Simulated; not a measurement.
# EuAgP: one candidate of a structure search

Aim: relax a trial structure of EuAgP and see where it ends.

Method: DFT PBE, scalar-relativistic, plane waves, PAW.

### Step 1. The structure to begin with

Symmetry: Pmmm, No. 47, orthorhombic system. Conventional cell: a = 3.966 Å, b = 4.004 Å, c = 4.127 Å, α = 90.00°, β = 90.00°, γ = 90.00°. Around Eu (site symmetry mmm) lie 4 P at 2.82 Å. Ag (site symmetry mmm) has 2 P at 2.06 Å as nearest neighbours. P (site symmetry mmm) is surrounded by 2 Ag at 2.06 Å and 4 Eu at 2.82 Å.

As a file:

```cif
data_structure
_symmetry_space_group_name_H-M 'Pmmm'
_symmetry_Int_Tables_number 47
_cell_length_a 3.9660
_cell_length_b 4.0041
_cell_length_c 4.1275
_cell_angle_alpha 90.000
_cell_angle_beta 90.000
_cell_angle_gamma 90.000
_cell_volume 65.54
loop_
_atom_site_label
_atom_site_type_symbol
_atom_site_symmetry_multiplicity
_atom_site_Wyckoff_symbol
_atom_site_fract_x
_atom_site_fract_y
_atom_site_fract_z
_atom_site_occupancy
Eu1 Eu 1 a 0.00000 0.00000 0.00000 1
Ag1 Ag 1 h 0.50000 0.50000 0.50000 1
P1 P 1 f 0.50000 0.50000 0.00000 1
```

Recipe of the guess: species swapped into a database cell of TmCoC (Pmmm, No. 47), with Eu on the Tm sites, Ag on the Co sites and P on the C sites. Its size is a rough estimate.

### Step 2. A first look at the guess

Contents of input.yaml:

```yaml
crystal:
  lattice:
    - [3.96595823, 0.0, 0.0]
    - [0.0, 4.00407413, 0.0]
    - [0.0, 0.0, 4.12747353]
  atoms:
    - { symbol: Eu, position: [0.0, 0.0, 0.0], spin: 7.0 }
    - { symbol: Ag, position: [0.5, 0.5, 0.5] }
    - { symbol: P, position: [0.5, 0.5, 0.0] }
basis:
  ecutwfc: 420
kpoints:
  mp_grid: { grid: [4, 4, 4] }
hamiltonian:
  xc: pbe
scf:
  occupations: { method: gaussian, width: 0.1 }
  lower_state_search: "off"
output:
  forces: true
  stress: true
  eigenvalues: true
  populations: true
magnetization:
  spin_polarized: true
```

The run is started by

```console
dft run input.yaml --threads 1 --pin off --max-ram 2560MiB --backend cpu --events-out ev --progress --plain --runs-dir out
```

Output (excerpt; [...] marks lines left out):

```text
Warning: RAYON_NUM_THREADS=1 ignored (pool sized by the plan → 1); use --threads N
Eu: projections on atomic orbitals take those of the free atom [Kr 4d10] 4f7 5s2 5p6 5d0 6s2, of charge +0.00 (hamiltonian.pseudopotentials.projection_atoms); the dataset's partial waves leave at most 1.0e-3 of an orbital's norm unspanned inside its sphere
[...]
Pseudopotentials: kind: paw
Pseudopotential: Eu, paw, valence charge 17, recommended cutoff 420 eV (normal), Eu.paw
Pseudopotential: Ag, paw, valence charge 19, recommended cutoff 420 eV (normal), Ag.paw
Pseudopotential: P, paw, valence charge 5, recommended cutoff 420 eV (normal), P.paw
Functional definition: PBE
[...]
Crystal: 3 atoms, lattice volume = 65.544 Å³
Basis set: ecut = 420 eV, 1297 PW (Γ), exchange–correlation on 54×54×60 points (8 copies of the dense FFT grid, shifted against one another)
Bands: 29, of which v1, the nominal top of the filled ones, is band 21 counted from 1 (20 counted from 0)
Symmetry: 8 space group operations
Space group: Pmmm (ITA 47), of the structure as read, at distance tolerance 4.0e-5 Å
Magnetic group: BNS 47.249 (UNI 347), of the structure as read, at distance tolerance 4.0e-5 Å
k-points: 27 of 64
[...]
Starting moments: Σ|m| = 7 μB on 1 of 3 sites
[...]
spin-set hold released at iteration 10 (site moments contracting): the magnetisation degrees of freedom join the quasi-Newton model from the next iteration; the mixer history was flushed
[...]
SCF iter  18: F=-17113.053077 eV  HF=-17113.053077 eV  |F-HF|=1.56e-9  |Δ(HF+E_count)|=   9.79e-9  Δρ=1.18e-6 (↑1.18e-6 ↓9.23e-7)  dr2=3.56e-9  dr2_m=2.37e-10  M=6.786 μB ∫|m|=6.971 μB  ethr=2.44e-10  ⟨swp⟩=9.2  Hψ=7731  notcnv=0
[...]
SCF converged after 18 iterations
Magnetization: 6.7861 μB (23.8930 up, 17.1070 down)
Absolute magnetization: 6.9726 μB (∫|ρ↑−ρ↓|, with the PAW one-centre terms)
Spin contamination: 0.0876 ħ² per cell (⟨S²⟩ above its minimum at these occupations)
Per-site moments (μB) at R_I (Å): [(6.575438864264785, 1.1623689774143793), (-0.014414890637095338, 0.8512914155625), (-0.04692921192386018, 0.8512914155625)]
Free energy (F): -17113.053077 eV
[...]
E sigma→0 (E₀):  -17113.047807 eV
Entropy (-TS):   -0.010540 eV (-3.513 meV/atom)
Fermi energy:    12.721602 eV
[...]
--- Forces (eV/Å), atoms counted from 1 ---
  atom   1  Eu     0.00000000     0.00000000     0.00000000
  atom   2  Ag     0.00000000     0.00000000     0.00000000
  atom   3  P      0.00000000     0.00000000     0.00000000
[...]
--- Stress (GPa, compression-positive) ---
        7.730122       0.000000       0.000000
        0.000000       7.257377       0.000000
        0.000000       0.000000      55.667619
  P = ⅓ Tr σ = 23.5517 GPa (235.517 kbar)
--- Band table (eV; the first three rows and the last of 54) ---
[...]
--- Löwdin populations: 3 sites ---
  site symbol       q [e]    m [muB]
     0     Eu     17.1854     6.9099
     1     Ag     18.3021    -0.0085
     2      P      5.3267    -0.1350
  spilling = 0.004532 (of n_electrons = 41.000000)
```

Wall time 69 s (1 thread of Intel Xeon at 2.50GHz (Skylake/Cascade Lake), shared host); peak memory 0.42 GiB.

By site:

```
atom  moment in the atom's sphere (μB)  Löwdin electrons
 Eu1                              6.58             17.19
 Ag2                             -0.01             18.30
  P3                             -0.05              5.33
```

The Löwdin counts miss 0.19 of the 41 electrons, which the atomic orbitals do not span, so they are no charges.

From the probe: pressure 23.6 GPa, largest force 0.00 eV/Å, gap on this mesh none (metal). A guess like this is first relaxed loosely on the coarse mesh.

### Step 3. Coarse relaxation

input.yaml, as its differences from that of step 2:

```diff
@@ -25 +25,6 @@
   spin_polarized: true
+relax:
+  adjacent_minimum: "off"
+  f_tol: 0.04
+  max_steps: 70
+  cell: { stress_tol: 0.4 }
```

The run is started by

```console
dft run input.yaml --threads 1 --pin off --max-ram 2560MiB --backend cpu --events-out ev --progress --plain --runs-dir out
```

Output:

```text
Warning: RAYON_NUM_THREADS=1 ignored (pool sized by the plan → 1); use --threads N
Eu: projections on atomic orbitals take those of the free atom [Kr 4d10] 4f7 5s2 5p6 5d0 6s2, of charge +0.00 (hamiltonian.pseudopotentials.projection_atoms); the dataset's partial waves leave at most 1.0e-3 of an orbital's norm unspanned inside its sphere
Engine: dft, x86_64-unknown-linux-gnu
Pseudopotentials: kind: paw
Pseudopotential: Eu, paw, valence charge 17, recommended cutoff 420 eV (normal), Eu.paw
Pseudopotential: Ag, paw, valence charge 19, recommended cutoff 420 eV (normal), Ag.paw
Pseudopotential: P, paw, valence charge 5, recommended cutoff 420 eV (normal), P.paw
Functional definition: PBE
  parameter kappa = 0.804
  parameter beta = 0.06672455060314922
  exchange = pbe_x(kappa = kappa, mu = beta*pi^2/3)
  correlation = pbe_c(beta = beta)
Crystal: 3 atoms, lattice volume = 65.544 Å³
Basis set: ecut = 420 eV, 1297 PW (Γ), exchange–correlation on 54×54×60 points (8 copies of the dense FFT grid, shifted against one another)
Bands: 29, of which v1, the nominal top of the filled ones, is band 21 counted from 1 (20 counted from 0)
Symmetry: 8 space group operations
Space group: Pmmm (ITA 47), of the structure as read, at distance tolerance 4.0e-5 Å
Magnetic group: BNS 47.249 (UNI 347), of the structure as read, at distance tolerance 4.0e-5 Å
k-points: 27 of 64
Non-local potential: Eu, projectors of the file, l = 0: 3, l = 1: 2, l = 2: 2, l = 3: 3
Non-local potential: Ag, projectors of the file, l = 0: 3, l = 1: 2, l = 2: 2, l = 3: 1
Non-local potential: P, projectors of the file, l = 0: 2, l = 1: 2, l = 2: 2
PAW form: soft (Blöchl's): semilocal exchange-correlation on the pseudo side does not see the compensation charge
PAW one-centre angular grid: Eu, 590 points (default); XC on 64 Gauss nodes
PAW one-centre angular grid: Ag, 590 points (default); XC on 64 Gauss nodes
PAW one-centre angular grid: P, 110 points (default); XC on 64 Gauss nodes
Initial density: superposition of atomic densities (chi_scale 0.1, normalization cell)
Starting moments: Σ|m| = 7 μB on 1 of 3 sites
Initial wavefunctions: pseudopotential atomic-orbital guess
Functional: x = pbe(κ = 0.804, μ = 0.2195149727645171), c = pbe(β = 0.06672455060314922)
SCF iter   1: F=—  HF=-17113.310401 eV  |F-HF|=—  |Δ(HF+E_count)|=         —  Δρ=2.52e-1 (↑2.52e-1 ↓1.94e-1)  dr2=1.32e1  dr2_m=2.83e1  M=7.445 μB ∫|m|=7.529 μB  β_m=1.00  ethr=3.10e-3  ⟨swp⟩=5.6  Hψ=6554  notcnv=0
preconditioner: auto → Kerker (q_TF=auto, 2.523 Å⁻¹)  [metal: Δε(μ)=0.048 eV  Ē_g=9.295 eV  σ=0.100 eV  W_gap=0.26  n_scr=18 (ndim 8)  ℏωp=25.5 eV  f_vac=0.000  D(μ)=0.89/eV (n_scr^D=2)]
spin=Collinear: Kerker preconditioning applied to the charge; magnetization (m = ρ↑ − ρ↓) channel mixes plain (no charge-response kernel on spin).
SCF iter   2: F=—  HF=-17106.136335 eV  |F-HF|=—  |Δ(HF+E_count)|=    7.17e0  Δρ=2.81e-2 (↑2.59e-2 ↓2.81e-2)  dr2=2.78e0  dr2_m=1.61e-1  M=6.971 μB ∫|m|=7.129 μB  β_m=1.00  ethr=3.10e-3  ⟨swp⟩=3.4  Hψ=4432  notcnv=0  defer=81
SCF iter   3: F=—  HF=-17108.132103 eV  |F-HF|=—  |Δ(HF+E_count)|=    2.00e0  Δρ=2.25e-2 (↑2.25e-2 ↓1.31e-2)  dr2=1.45e0  dr2_m=4.41e-2  M=7.019 μB ∫|m|=7.174 μB  β_m=1.00  ethr=3.10e-3  ⟨swp⟩=2.1  Hψ=2862  notcnv=0  defer=83
SCF iter   4: F=—  HF=-17110.701274 eV  |F-HF|=—  |Δ(HF+E_count)|=    2.57e0  Δρ=2.88e-2 (↑2.88e-2 ↓9.43e-3)  dr2=5.96e-1  dr2_m=1.49e-1  M=6.720 μB ∫|m|=6.885 μB  β_m=0.30  ethr=3.10e-3  ⟨swp⟩=2.6  Hψ=2993  notcnv=0  defer=85
SCF iter   5: F=—  HF=-17111.818952 eV  |F-HF|=—  |Δ(HF+E_count)|=    1.12e0  Δρ=1.59e-2 (↑1.59e-2 ↓6.35e-3)  dr2=3.00e-1  dr2_m=2.28e-2  M=6.885 μB ∫|m|=7.062 μB  β_m=1.00  ethr=1.45e-3  ⟨swp⟩=3.0  Hψ=2953  notcnv=0  defer=74
SCF iter   6: F=—  HF=-17112.508547 eV  |F-HF|=—  |Δ(HF+E_count)|=   6.90e-1  Δρ=3.65e-3 (↑3.14e-3 ↓3.65e-3)  dr2=1.51e-2  dr2_m=4.66e-3  M=6.785 μB ∫|m|=6.960 μB  β_m=0.30  ethr=7.32e-4  ⟨swp⟩=2.5  Hψ=2988  notcnv=0  defer=73
SCF iter   7: F=—  HF=-17112.805585 eV  |F-HF|=—  |Δ(HF+E_count)|=   2.97e-1  Δρ=1.62e-2 (↑1.62e-2 ↓2.77e-3)  dr2=1.27e-1  dr2_m=4.94e-2  M=6.734 μB ∫|m|=6.899 μB  β_m=0.30  ethr=3.67e-5  ⟨swp⟩=2.3  Hψ=2955  notcnv=0  defer=75
SCF iter   8: F=—  HF=-17112.935817 eV  |F-HF|=—  |Δ(HF+E_count)|=   1.30e-1  Δρ=1.14e-2 (↑1.14e-2 ↓2.36e-3)  dr2=9.84e-2  dr2_m=1.48e-2  M=6.851 μB ∫|m|=7.019 μB  β_m=1.00  ethr=3.67e-5  ⟨swp⟩=2.3  Hψ=2768  notcnv=0  defer=75
SCF iter   9: F=—  HF=-17113.003405 eV  |F-HF|=—  |Δ(HF+E_count)|=   6.76e-2  Δρ=1.93e-3 (↑1.93e-3 ↓1.50e-3)  dr2=3.48e-3  dr2_m=7.54e-4  M=6.795 μB ∫|m|=6.970 μB  β_m=0.30  ethr=3.67e-5  ⟨swp⟩=2.3  Hψ=2966  notcnv=0  defer=76
SCF iter  10: F=—  HF=-17113.028537 eV  |F-HF|=—  |Δ(HF+E_count)|=   2.51e-2  Δρ=4.25e-3 (↑4.25e-3 ↓1.21e-3)  dr2=7.16e-3  dr2_m=4.13e-3  M=6.769 μB ∫|m|=6.947 μB  β_m=0.30  ethr=8.50e-6  ⟨swp⟩=2.0  Hψ=2683  notcnv=0  defer=76
Mixer restart at iter 10: flushing history
spin-set hold released at iteration 10 (site moments contracting): the magnetisation degrees of freedom join the quasi-Newton model from the next iteration; the mixer history was flushed
SCF iter  11: F=—  HF=-17113.041409 eV  |F-HF|=—  |Δ(HF+E_count)|=   1.29e-2  Δρ=4.00e-3 (↑4.00e-3 ↓9.98e-4)  dr2=1.33e-2  dr2_m=1.84e-3  M=6.810 μB ∫|m|=6.986 μB  β_m=0.42  ethr=8.50e-6  ⟨swp⟩=2.0  Hψ=2356  notcnv=0  defer=76
SCF iter  12: F=—  HF=-17113.049813 eV  |F-HF|=—  |Δ(HF+E_count)|=   8.40e-3  Δρ=6.77e-3 (↑6.77e-3 ↓9.52e-4)  dr2=2.35e-2  dr2_m=8.27e-3  M=6.758 μB ∫|m|=6.938 μB  β_m=0.32  ethr=8.50e-6  ⟨swp⟩=2.1  Hψ=2682  notcnv=0  defer=75
SCF iter  13: F=—  HF=-17113.052980 eV  |F-HF|=—  |Δ(HF+E_count)|=   3.17e-3  Δρ=8.20e-4 (↑8.20e-4 ↓3.75e-4)  dr2=1.57e-4  dr2_m=2.06e-4  M=6.784 μB ∫|m|=6.966 μB  β_m=0.68  ethr=8.50e-6  ⟨swp⟩=2.1  Hψ=2926  notcnv=0  defer=71
SCF iter  14: F=—  HF=-17113.053126 eV  |F-HF|=—  |Δ(HF+E_count)|=   1.46e-4  Δρ=6.52e-4 (↑6.52e-4 ↓7.69e-5)  dr2=2.22e-4  dr2_m=7.42e-5  M=6.782 μB ∫|m|=6.967 μB  β_m=0.84  ethr=3.83e-7  ⟨swp⟩=2.0  Hψ=2351  notcnv=0  defer=70
SCF iter  15: F=—  HF=-17113.053116 eV  |F-HF|=—  |Δ(HF+E_count)|=   9.97e-6  Δρ=2.81e-5 (↑2.81e-5 ↓1.59e-5)  dr2=7.87e-7  dr2_m=1.29e-7  M=6.786 μB ∫|m|=6.970 μB  β_m=0.86  ethr=3.83e-7  ⟨swp⟩=1.5  Hψ=1584  notcnv=0  defer=70
SCF iter  16: F=—  HF=-17113.053077 eV  |F-HF|=—  |Δ(HF+E_count)|=   3.88e-5  Δρ=2.34e-5 (↑2.34e-5 ↓9.02e-6)  dr2=5.03e-7  dr2_m=7.83e-8  M=6.786 μB ∫|m|=6.971 μB  β_m=0.90  ethr=1.92e-9  ⟨swp⟩=2.7  Hψ=2778  notcnv=0  defer=70
SCF iter  17: F=—  HF=-17113.053077 eV  |F-HF|=—  |Δ(HF+E_count)|=   1.04e-7  Δρ=2.20e-5 (↑2.20e-5 ↓3.40e-6)  dr2=3.41e-7  dr2_m=7.42e-8  M=6.786 μB ∫|m|=6.971 μB  β_m=0.75  ethr=1.23e-9  ⟨swp⟩=2.2  Hψ=2062  notcnv=0  defer=70
iter 18 did not close the SCF: its close was put off until two iterations running show no level that it waits for move by more than its bar (scf_convergence_deferred on its scf_iter line)
SCF iter  18: F=-17113.053077 eV  HF=-17113.053077 eV  |F-HF|=1.56e-9  |Δ(HF+E_count)|=   9.78e-9  Δρ=1.18e-6 (↑1.18e-6 ↓9.24e-7)  dr2=3.56e-9  dr2_m=2.37e-10  M=6.786 μB ∫|m|=6.971 μB  β_m=0.87  ethr=2.44e-10  ⟨swp⟩=9.1  Hψ=7756  notcnv=0
iter 19 did not close the SCF: its close was put off until two iterations running show no level that it waits for move by more than its bar (scf_convergence_deferred on its scf_iter line)
SCF iter  19: F=-17113.053077 eV  HF=-17113.053077 eV  |F-HF|=1.93e-10  |Δ(HF+E_count)|=   1.56e-9  Δρ=5.37e-7 (↑5.37e-7 ↓4.30e-7)  dr2=6.27e-10  dr2_m=2.70e-11  M=6.786 μB ∫|m|=6.971 μB  β_m=0.85  ethr=8.69e-12  ⟨swp⟩=2.0  Hψ=4116  notcnv=0
SCF iter  20: F=-17113.053077 eV  HF=-17113.053077 eV  |F-HF|=4.44e-10  |Δ(HF+E_count)|=  4.00e-11  Δρ=7.51e-7 (↑7.51e-7 ↓1.70e-7)  dr2=4.97e-10  dr2_m=8.47e-11  M=6.786 μB ∫|m|=6.971 μB  ethr=1.53e-12  ⟨swp⟩=1.2  Hψ=4102  notcnv=0
SCF 1 converged in 20 iterations: F = -17113.053077 eV  dr2 = 4.97e-10
relax step   1: F+E_penalty+E_count = -17113.05307687 eV  Δ(F+E_penalty+E_count) = +0.000e0 eV  max|allowed force component| = 6.942e-29 eV/Å  Δτ_max = 0.0000 Å  P = +23.552 GPa  Ω = 65.544 Å³  (20 SCF iters, dr2 threshold 1.00e-7 eV, accepted)
[... from here on, the SCF cycles and remarks between the steps are left out ...]
relax step   2: F+E_penalty+E_count = -17113.93336077 eV  Δ(F+E_penalty+E_count) = -8.803e-1 eV  max|allowed force component| = 3.287e-32 eV/Å  Δτ_max = 0.0000 Å  P = +13.131 GPa  Ω = 69.980 Å³  energy of the carried Pulay correction = -1.794e-3 eV  (13 SCF iters, dr2 threshold 3.00e-7 eV, accepted)
relax step   3: F+E_penalty+E_count = -17114.40203498 eV  Δ(F+E_penalty+E_count) = -4.687e-1 eV  max|allowed force component| = 6.574e-32 eV/Å  Δτ_max = 0.0000 Å  P = +5.142 GPa  Ω = 76.028 Å³  energy of the carried Pulay correction = -4.012e-3 eV  (13 SCF iters, dr2 threshold 3.00e-7 eV, accepted)
relax step   4: F+E_penalty+E_count = -17114.55676403 eV  Δ(F+E_penalty+E_count) = -1.547e-1 eV  max|allowed force component| = 6.942e-29 eV/Å  Δτ_max = 0.0000 Å  P = +1.002 GPa  Ω = 80.143 Å³  energy of the carried Pulay correction = -5.496e-3 eV  (12 SCF iters, dr2 threshold 3.00e-7 eV, accepted)
relax step   5: F+E_penalty+E_count = -17114.56379891 eV  Δ(F+E_penalty+E_count) = -7.035e-3 eV  max|allowed force component| = 1.643e-29 eV/Å  Δτ_max = 0.0000 Å  P = -0.097 GPa  Ω = 81.580 Å³  energy of the carried Pulay correction = -5.994e-3 eV  (9 SCF iters, dr2 threshold 3.00e-7 eV, accepted)
relax step   6: F+E_penalty+E_count = -17114.58368948 eV  Δ(F+E_penalty+E_count) = -1.989e-2 eV  max|allowed force component| = 3.944e-31 eV/Å  Δτ_max = 0.0000 Å  P = +0.292 GPa  Ω = 81.580 Å³  stress off target by 6.77e-1 GPa  SCF on the basis re-selected at this cell (its energy is not comparable with the rows above)  (9 SCF iters)
relax step   7: F+E_penalty+E_count = -17114.58433603 eV  Δ(F+E_penalty+E_count) = -6.465e-4 eV  max|allowed force component| = 6.889e-29 eV/Å  Δτ_max = 0.0000 Å  P = +0.044 GPa  Ω = 81.985 Å³  energy of the carried Pulay correction = -1.455e-4 eV  (8 SCF iters, dr2 threshold 3.00e-7 eV, accepted)
relax step   8: F+E_penalty+E_count = -17114.58449191 eV  Δ(F+E_penalty+E_count) = -1.559e-4 eV  max|allowed force component| = 6.732e-29 eV/Å  Δτ_max = 0.0000 Å  P = +0.043 GPa  Ω = 81.985 Å³  stress off target by 1.04e-1 GPa  SCF on the basis re-selected at this cell (its energy is not comparable with the rows above)  (6 SCF iters)
basis re-selected at this cell: Δ(F+E_penalty+E_count) = -1.559e-4 eV, ΔP = -0.001 GPa vs the last step (what re-selecting the basis moved, of the pressure what is left beyond the Pulay correction that the steps carried, after the strain that the cell walked since its last selection, with what the two solves' SCF thresholds leave and, on support functions, any second-order correction that the steps lacked; it is no measure of the basis error at this ecutwfc). This SCF's stress stands 1.04e-1 GPa from its target on what of the cell is left free (relax.cell.stress_tol is 4.00e-1 GPa) and its largest allowed force component is 6.73e-29 eV/Å (relax.f_tol is 4.00e-2 eV/Å): within both
SCF converged after 6 iterations
Magnetization: 6.7715 μB (23.8857 up, 17.1143 down)
Absolute magnetization: 6.9789 μB (∫|ρ↑−ρ↓|, with the PAW one-centre terms)
Spin contamination: 0.0670 ħ² per cell (⟨S²⟩ above its minimum at these occupations)
Per-site moments (μB) at R_I (Å): [(6.6291637636912855, 1.2029650998732118), (-0.008762913893629135, 0.9941281881684527), (-0.07349590633667318, 0.9941281881684527)]
Free energy (F): -17114.584492 eV
Harris-Foulkes:  -17114.584492 eV  (|F-HF|=3.86e-10)
Internal energy: -17114.570956 eV  (E = F + TS)
E sigma→0 (E₀):  -17114.577724 eV
Entropy (-TS):   -0.013536 eV (-4.512 meV/atom)
Fermi energy:    9.458110 eV
--- Per-component energies (eV) ---
  E_band       = -403.292470
  E_kinetic    = 952.451860
  E_local      = -5388.149564  (includes V_loc(G=0)·N_el)
  E_nonlocal   = 579.131390
  E_hartree    = 2294.655663
  E_xc         = -425.588100
  E_vxc        = -500.930162  (∫ρ·V_xc dr)
  E_paw        = -10854.978119  (= ΣΔE_a)
  E_vpaw       = -635.108246  (= ΣTr[D̂ρ^β])
  E_aug_tail   = 0.000316  (compensation charges beyond the density's cutoff)
  E_ewald      = -4272.094401
  E_smearing   = -0.013536  (= −TS)
  E_closure    = -0.000000  (closes the sum)
  Σ components = -17114.584492   (vs F -17114.584492, Δ=0.00e0)
--- Forces (eV/Å), atoms counted from 1 ---
  atom   1  Eu     0.00000000     0.00000000     0.00000000
  atom   2  Ag     0.00000000     0.00000000     0.00000000
  atom   3  P      0.00000000     0.00000000     0.00000000
  max |Σ_I F_I| component: 1.01e-28 eV/Å
--- Stress (GPa, compression-positive) ---
        0.012586       0.000000       0.000000
        0.000000       0.011450       0.000000
        0.000000       0.000000       0.103924
  P = ⅓ Tr σ = 0.0427 GPa (0.427 kbar)
--- Band table (eV; the first three rows and the last of 54) ---
  k-point 0 ↑: bands = ["-82.6723", "-46.2616", "-46.0951", "-46.0951", "-31.7221", "-10.5674", "-10.3511", "-10.3511", "-1.1521", "4.7423", "4.8889", "4.8889", "4.9455", "5.2187", "7.0696", "8.0949", "8.2888", "8.2889", "9.1780", "9.1849", "9.2123", "9.2123", "9.2808", "9.9017", "9.9018", "10.0247", "12.5144", "13.1849", "13.1850"]
[... 3 lines left out ...]
--- Relaxed structure (6 steps of the walk, 6 accepted, 2 SCFs on fresh bases) ---
  F+E_penalty+E_count = -17114.58449191 eV   max|allowed force component| = 6.732e-29 eV/Å   (the final SCF, on the basis selected at the relaxed cell)
  cell:  # Å, volume = 81.9854 Å³
    - [4.124194933526968, 0.0, 0.0]
    - [0.0, 4.124287777718756, 0.0]
    - [0.0, 0.0, 4.820015457786439]
  atoms:
    - { symbol: Eu, position: [-2.453368898241359e-35, 0.0, 0.0] }
    - { symbol: Ag, position: [0.49999999999999994, 0.49999999999999994, 0.49999999999999994] }
    - { symbol: P, position: [0.49999999999999994, 0.49999999999999994, 0.0] }
--- Löwdin populations: 3 sites ---
  site symbol       q [e]    m [muB]
     0     Eu     16.9026     6.8969
     1     Ag     18.4981    -0.0077
     2      P      5.4732    -0.1448
  spilling = 0.003076 (of n_electrons = 41.000000)
```

Run time: 5.8 min. Hardware: 1 thread of Intel Xeon at 2.50GHz (Skylake/Cascade Lake), shared host; peak memory 0.47 GiB.

The steps of the relaxation:

```
step  energy from step 1 (eV/cell)  largest force component (eV/Å)  pressure (GPa)  volume (Å³)
   1                        0.0000                          0.0000           23.55        65.54
   2                       -0.8803                          0.0000           13.13        69.98
   3                       -1.3490                          0.0000            5.14        76.03
   4                       -1.5037                          0.0000            1.00        80.14
   5                       -1.5107                          0.0000           -0.10        81.58
   6                       -1.5306                          0.0000            0.29        81.58
   7                       -1.5313                          0.0000            0.04        81.99
   8                       -1.5314                          0.0000            0.04        81.99
```

Step 1 is the start. Steps 6, 8 each repeat the geometry before them on a plane-wave basis chosen anew, so the energy can jump there without any move.

|  | before | after | change |
| --- | --- | --- | --- |
| a (Å) | 3.966 | 4.124 | +4.0 % |
| b (Å) | 4.004 | 4.124 | +3.0 % |
| c (Å) | 4.127 | 4.820 | +16.8 % |
| volume (Å³/atom) | 21.85 | 27.33 | +25.1 % |
| shortest distance (Å) | 2.064 | 2.410 | +16.8 % |
| space group (0.01 Å) | Pmmm | P4/mmm | changed |

Per atom:

```csv
atom,moment in the atom's sphere (μB),Löwdin electrons
Eu1,6.63,16.90
Ag2,-0.01,18.50
P3,-0.07,5.47
```

(Continued in part 2 of 2.)
